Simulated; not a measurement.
# Sr: a listed cell, distorted in several ways, part 2 of 2

Aim: see how energy, forces, stress and gap of Sr answer to further strains and shifts, swapped elements, distortions that keep the symmetry. Nothing is relaxed unless a step says so.

DFT r2SCAN, scalar-relativistic, plane waves, PAW. The steps go on from the part before.

### 6 A change within the space group

Against the listed cell: strain xx, yy, zz, yz, xz, xy = +0.4, +0.4, -5.6, +0.0, +0.0, +0.0 %.

input.yaml

```yaml
crystal:
  lattice:
    - [11.0364150428, 0.0, 0.0]
    - [-5.5182075214, 9.5578157937, 0.0]
    - [0.0, 0.0, 4.1754749323]
  atoms:
    - { symbol: Sr, position: [0.0, 0.0, 0.0] }
basis:
  ecutwfc: 500
kpoints:
  mp_grid: { grid: [6, 6, 8] }
hamiltonian:
  xc: r2scan
scf:
  occupations: { method: gaussian, width: 0.05 }
output:
  forces: true
  stress: true
  eigenvalues: true
```

The run is started by

```bash
dft run input.yaml --threads 1 --pin off --max-ram 2560MiB --backend cpu --events-out ev --progress --plain --runs-dir out
```

Log, cut to the lines that bear on the results:

```text
Warning: RAYON_NUM_THREADS=1 ignored (pool sized by the plan → 1); use --threads N
[...]
Pseudopotentials: kind: paw
Pseudopotential: Sr, paw, valence charge 10, recommended cutoff 500 eV (meta_gga), Sr.paw
Functional definition: r2SCAN
[...]
Crystal: 1 atoms, lattice volume = 440.446 Å³
Basis set: ecut = 500 eV, 11205 PW (Γ), exchange–correlation on 324×324×128 points (64 copies of the dense FFT grid, shifted against one another)
Bands: 9, of which v1, the nominal top of the filled ones, is band 5 counted from 1 (4 counted from 0)
Symmetry: 24 space group operations
Space group: P6/mmm (ITA 191), of the structure as read, at distance tolerance 7.6e-5 Å
k-points: 35 of 288
[...]
SCF iter   1: F=—  HF=-3553.502723 eV  |F-HF|=—  |Δ(HF+E_count)|=         —  Δρ=1.19e-3  dr2=8.90e-3  dr2_τ=5.99e-4  ethr=1.77e-3  ⟨swp⟩=8.1  Hψ=3316  notcnv=0
[...]
SCF iter  14: F=-3553.529502 eV  HF=-3553.529503 eV  |F-HF|=6.53e-7  |Δ(HF+E_count)|=   1.45e-7  Δρ=2.10e-6  dr2=6.06e-8  dr2_τ=3.21e-10  ethr=1.00e-9  ⟨swp⟩=9.9  Hψ=2238  notcnv=0
[...]
SCF converged after 14 iterations
Free energy (F): -3553.529502 eV
[...]
E sigma→0 (E₀):  -3553.525827 eV
Entropy (-TS):   -0.007350 eV (-7.350 meV/atom)
Fermi energy:    -0.828067 eV
[...]
--- Forces (eV/Å), atoms counted from 1 ---
  atom   1  Sr    -0.00000000    -0.00000000     0.00000000
[...]
--- Stress (GPa, compression-positive) ---
       -0.010937      -0.000000       0.000000
       -0.000000      -0.010937       0.000000
        0.000000       0.000000       0.252458
  P = ⅓ Tr σ = 0.0769 GPa (0.769 kbar)
--- Band table (eV; the first three rows and the last of 35) ---
  k-point 0: bands = ["-40.9038", "-22.2805", "-22.2805", "-21.9915", "-3.4220", "-0.6727", "-0.6727", "-0.5183", "-0.0832"]
[...]
```

Wall time 64 s (1 thread of an x86-64 CPU, shared host); peak memory 1.5 GiB.

### 7 A distortion that keeps the symmetry

The change: strain xx, yy, zz, yz, xz, xy = -1.7, -1.7, -0.2, +0.0, +0.0, +0.0 %.

input.yaml

```yaml
crystal:
  lattice:
    - [10.79776372, 0.0, 0.0]
    - [-5.39888186, 9.3511376855, 0.0]
    - [0.0, 0.0, 4.4110317748]
  atoms:
    - { symbol: Sr, position: [0.0, 0.0, 0.0] }
basis:
  ecutwfc: 500
kpoints:
  mp_grid: { grid: [6, 6, 8] }
hamiltonian:
  xc: r2scan
scf:
  occupations: { method: gaussian, width: 0.05 }
output:
  forces: true
  stress: true
  eigenvalues: true
  write_density: true
  write_potential: true
  elf: true
  volumetric_format: npy
```

The run is started by

```bash
dft run input.yaml --threads 1 --pin off --max-ram 2560MiB --backend cpu --events-out ev --progress --plain --runs-dir out
```

Log, cut to the lines that bear on the results:

```text
Warning: RAYON_NUM_THREADS=1 ignored (pool sized by the plan → 1); use --threads N
[...]
[... 3 set-up lines as earlier in the session ...]
[...]
Crystal: 1 atoms, lattice volume = 445.388 Å³
Basis set: ecut = 500 eV, 11249 PW (Γ), exchange–correlation on 320×320×144 points (64 copies of the dense FFT grid, shifted against one another)
Bands: 9, of which v1, the nominal top of the filled ones, is band 5 counted from 1 (4 counted from 0)
[... 2 set-up lines as earlier in the session ...]
k-points: 35 of 288
[...]
SCF iter   1: F=—  HF=-3553.549033 eV  |F-HF|=—  |Δ(HF+E_count)|=         —  Δρ=9.85e-4  dr2=3.21e-3  dr2_τ=3.71e-4  ethr=1.77e-3  ⟨swp⟩=8.8  Hψ=3373  notcnv=0
[...]
SCF iter   6: F=-3553.562461 eV  HF=-3553.562461 eV  |F-HF|=1.92e-7  |Δ(HF+E_count)|=   1.06e-6  Δρ=1.74e-6  dr2=3.18e-8  dr2_τ=2.02e-9  ethr=1.00e-9  ⟨swp⟩=14.9  Hψ=3087  notcnv=0
[...]
WARN: The output density's exchange-correlation potential varies sharply where the density is thin. Do not read a vacuum level from v_tot or v_xc, or from such a field of the output density. On a cell that repeats whose density bears no net charge and no dipole along the vacuum's axis use [...]
SCF converged after 6 iterations
Free energy (F): -3553.562461 eV
[...]
E sigma→0 (E₀):  -3553.561884 eV
Entropy (-TS):   -0.001154 eV (-1.154 meV/atom)
Fermi energy:    -0.950078 eV
[...]
--- Forces (eV/Å), atoms counted from 1 ---
  atom   1  Sr    -0.00000000    -0.00000000     0.00000000
[...]
--- Stress (GPa, compression-positive) ---
       -0.001620      -0.000000      -0.000000
       -0.000000      -0.001620      -0.000000
       -0.000000      -0.000000       0.168341
  P = ⅓ Tr σ = 0.0550 GPa (0.550 kbar)
--- Band table (eV; the first three rows and the last of 35) ---
  k-point 0: bands = ["-40.8391", "-22.1880", "-22.1880", "-22.0187", "-3.3377", "-0.5729", "-0.5729", "-0.4520", "-0.0033"]
[...]
```

Run time: 66 s. Hardware: 1 thread of an x86-64 CPU, shared host; peak memory 1.6 GiB.

Density in a lattice plane of the grid's cell (edges 10.80 and 4.41 Å, at 0.000 of the third edge), which holds Sr.

Values in e/Å³, 6 rows by 12 columns:
```
1.67 0.26 0.02 0.01 0.00 0.00 0.00 0.00 0.00 0.01 0.02 0.26
0.09 0.05 0.02 0.00 0.00 0.00 0.00 0.00 0.00 0.00 0.02 0.05
0.06 0.04 0.02 0.00 0.00 0.00 0.00 0.00 0.00 0.00 0.02 0.04
0.09 0.05 0.02 0.00 0.00 0.00 0.00 0.00 0.00 0.00 0.02 0.05
1.67 0.26 0.02 0.01 0.00 0.00 0.00 0.00 0.00 0.01 0.02 0.26
1.07 0.94 0.03 0.01 0.00 0.00 0.00 0.00 0.00 0.01 0.03 0.94
```
Columns run along the first of these edges and rows up along the second, over one cell in 12 and 6 even steps from the bottom left corner. Atoms in the plane (fractional): Sr at (0.00, 0.00).

ELF in the same plane.

Values, 6 rows by 12 columns:
```
0.86 0.43 0.25 0.64 0.25 0.01 0.00 0.01 0.25 0.64 0.25 0.43
0.12 0.22 0.58 0.28 0.03 0.00 0.00 0.00 0.03 0.28 0.58 0.22
0.88 0.88 0.64 0.14 0.01 0.00 0.00 0.00 0.01 0.14 0.64 0.88
0.12 0.22 0.58 0.28 0.03 0.00 0.00 0.00 0.03 0.28 0.58 0.22
0.86 0.43 0.25 0.64 0.25 0.01 0.00 0.01 0.25 0.64 0.25 0.43
0.00 0.82 0.13 0.78 0.46 0.02 0.00 0.02 0.46 0.78 0.13 0.82
```
Columns run along the first of these edges and rows up along the second, over one cell in 12 and 6 even steps from the bottom left corner. Atoms in the plane (fractional): Sr at (0.00, 0.00).

Both are smooth fields of the valence electrons: close to the nuclei they are not physical.

Maxima of ELF outside the ion cores: 0.89 between the atoms, 2.2 Å from Sr.

### 8 Substitution of an element, cell strained: Sr → Ba, first probe

What differs from the listed cell: Ba takes all sites of Sr, and lengths are scaled by 1.062 as a first guess of the size; strain xx, yy, zz, yz, xz, xy = +0.4, +0.4, +3.4, +0.0, +0.0, +0.0 %.

input.yaml

```yaml
crystal:
  lattice:
    - [11.7141793905, 0.0, 0.0]
    - [-5.8570896952, 10.1447769366, 0.0]
    - [0.0, 0.0, 4.8542502843]
  atoms:
    - { symbol: Ba, position: [0.0, 0.0, 0.0] }
basis:
  ecutwfc: 500
kpoints:
  mp_grid: { grid: [3, 3, 4] }
hamiltonian:
  xc: r2scan
scf:
  occupations: { method: gaussian, width: 0.1 }
output:
  forces: true
  stress: true
  eigenvalues: true
```

The run is started by

```bash
dft run input.yaml --threads 1 --pin off --max-ram 2560MiB --backend cpu --events-out ev --progress --plain --runs-dir out
```

Log, cut to the lines that bear on the results:

```text
[...]
SCF converged after 8 iterations
Free energy (F): -5962.806779 eV
[...]
E sigma→0 (E₀):  -5962.792669 eV
Entropy (-TS):   -0.028220 eV (-28.220 meV/atom)
Fermi energy:    -0.902247 eV
[...]
--- Forces (eV/Å), atoms counted from 1 ---
  atom   1  Ba     0.00000000     0.00000000    -0.00000000
[...]
--- Stress (GPa, compression-positive) ---
       -0.001232      -0.000000       0.000000
       -0.000000      -0.001232      -0.000000
        0.000000      -0.000000      -0.480476
  P = ⅓ Tr σ = -0.1610 GPa (-1.610 kbar)
--- Band table (eV; the first three rows and the last of 9) ---
  k-point 0: bands = ["-32.7277", "-17.5293", "-17.5293", "-17.2064", "-2.5751", "-0.5683", "-0.3332", "-0.3332", "-0.2558"]
[...]
```

Run time: 38 s. Hardware: 1 thread of an x86-64 CPU, shared host; peak memory 1.8 GiB.

### 9 One element swapped, cell strained: Sr → Ba

input.yaml: that of step 8 with these lines changed.

```diff
@@ -10,3 +10,3 @@
 kpoints:
-  mp_grid: { grid: [3, 3, 4] }
+  mp_grid: { grid: [6, 6, 10] }
 hamiltonian:
```

The run is started by

```bash
dft run input.yaml --threads 1 --pin off --max-ram 2560MiB --backend cpu --events-out ev --progress --plain --runs-dir out
```

Log, cut to the lines that bear on the results:

```text
Warning: RAYON_NUM_THREADS=1 ignored (pool sized by the plan → 1); use --threads N
[...]
[... 1 set-up line as earlier in the session ...]
Pseudopotential: Ba, paw, valence charge 10, recommended cutoff 500 eV (meta_gga), Ba.paw
[... 1 set-up line as earlier in the session ...]
[...]
Crystal: 1 atoms, lattice volume = 576.868 Å³
Basis set: ecut = 500 eV, 14609 PW (Γ), exchange–correlation on 360×360×144 points (64 copies of the dense FFT grid, shifted against one another)
Bands: 9, of which v1, the nominal top of the filled ones, is band 5 counted from 1 (4 counted from 0)
[... 1 set-up line as earlier in the session ...]
Space group: P6/mmm (ITA 191), of the structure as read, at distance tolerance 8.3e-5 Å
k-points: 42 of 360
[...]
SCF iter   1: F=—  HF=-5962.745943 eV  |F-HF|=—  |Δ(HF+E_count)|=         —  Δρ=1.16e-3  dr2=1.93e-2  dr2_τ=5.63e-4  ethr=1.77e-3  ⟨swp⟩=8.1  Hψ=3828  notcnv=0
[...]
SCF iter   7: F=-5962.773579 eV  HF=-5962.773579 eV  |F-HF|=8.07e-10  |Δ(HF+E_count)|=   4.51e-7  Δρ=1.69e-6  dr2=6.55e-8  dr2_τ=4.51e-10  ethr=1.00e-9  ⟨swp⟩=9.1  Hψ=2660  notcnv=0
[...]
SCF converged after 7 iterations
Free energy (F): -5962.773579 eV
[...]
E sigma→0 (E₀):  -5962.763285 eV
Entropy (-TS):   -0.020589 eV (-20.589 meV/atom)
Fermi energy:    -1.059545 eV
[...]
--- Forces (eV/Å), atoms counted from 1 ---
  atom   1  Ba     0.00000000     0.00000000    -0.00000000
[...]
--- Stress (GPa, compression-positive) ---
       -0.001542      -0.000000      -0.000000
       -0.000000      -0.001542      -0.000000
       -0.000000      -0.000000      -0.167994
  P = ⅓ Tr σ = -0.0570 GPa (-0.570 kbar)
--- Band table (eV; the first three rows and the last of 42) ---
  k-point 0: bands = ["-33.0382", "-17.8010", "-17.8010", "-17.5165", "-2.7470", "-0.8259", "-0.5212", "-0.5212", "-0.3794"]
[...]
```

Run time: 84 s. Hardware: 1 thread of an x86-64 CPU, shared host; peak memory 2 GiB.

### 10 Summary of results

What follows sums up all 2 parts.

```
step                                         case  energy (meV/atom)  pressure (GPa)  largest force (eV/Å)  gap on the mesh (eV)
   2         a distortion that keeps the symmetry               +0.0             0.0                  0.00                  0.14
   5              a change within the space group            timeout                                                            
   6              a change within the space group              +42.0             0.1                  0.00                  0.00
   7         a distortion that keeps the symmetry               +5.9             0.1                  0.00                  0.12
   9  one element swapped, cell strained: Sr → Ba                n/a            -0.1                  0.00                  0.00
```

Energies are counted from step 2, with the smearing taken to zero. Other atoms or functionals have another zero of energy (n/a). A gap of 0.00 means none on the mesh at this level.

Among the distorted cells of the listed formula and level the gap runs from none (metal) to 0.14 eV.
